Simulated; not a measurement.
Crystal: ThSi2Os2.

```
Th Os Si
1.0
    -2.09485    2.09485    4.90500
     2.09485   -2.09485    4.90500
     2.09485    2.09485   -4.90500
Th Os Si
1 2 2
Direct
  0.98958 0.99641 0.99077
  0.25520 0.75475 0.50794
  0.73926 0.25826 0.49825
  0.62537 0.62738 0.00207
  0.37351 0.36969 0.00058
```

The cell isn't the ideal one: atoms moved at random, drawn with an rms of 0.05 Å.

* Program: an electronic-structure code
* Task: relaxation of the atoms
* Functional: PBE
* Potentials or basis: built-in PAW earlier set
* Cutoff: 480 eV (not typed: the program's choice for these potentials)
* k mesh: 5 × 5 × 7
* Occupations: fermi-dirac, width 0.05 eV
* Spin: no spin polarisation

At the start: volume 17.22 Å³/atom.

Where does the relaxation end?

Over 5 steps the energy falls by 10.9 meV/atom; space group I4/mmm (No. 139, to 0.05 Å).

Step by step:
| step | energy change (eV) | largest force (eV/Å) |
| --- | --- | --- |
| 1 | 0.0000 | 1.0757 |
| 2 | -0.0322 | 0.5204 |
| 3 | -0.0547 | 0.0284 |
| 4 | -0.0547 | 0.0277 |
| 5 | -0.0547 | 0.0008 |

Final structure:
```cif
data_structure
_symmetry_space_group_name_H-M 'P 1'
_symmetry_Int_Tables_number 1
_cell_length_a 5.7303
_cell_length_b 5.7303
_cell_length_c 5.7303
_cell_angle_alpha 137.114
_cell_angle_beta 137.114
_cell_angle_gamma 62.263
_cell_volume 86.10
loop_
_atom_site_label
_atom_site_type_symbol
_atom_site_fract_x
_atom_site_fract_y
_atom_site_fract_z
_atom_site_occupancy
Th1 Th 0.99659 0.00130 0.99992 1
Os1 Os 0.24655 0.75134 0.49992 1
Os2 Os 0.74662 0.25126 0.49992 1
Si1 Si 0.62569 0.63041 0.00003 1
Si2 Si 0.36749 0.37220 0.99981 1
```

Caveat: the thresholds are loose for stress.

Timing: the PBE relaxation behind this (5 atoms in its input) took 83 s on 2 threads of Arm Neoverse V1, with a peak memory of 0.67 GiB. Command: `dft run input.yaml --threads 2 --pin off --max-ram 5120MiB --backend cpu --events-out ev --progress --plain --runs-dir out`. The host was shared with other jobs. The program was a development build.
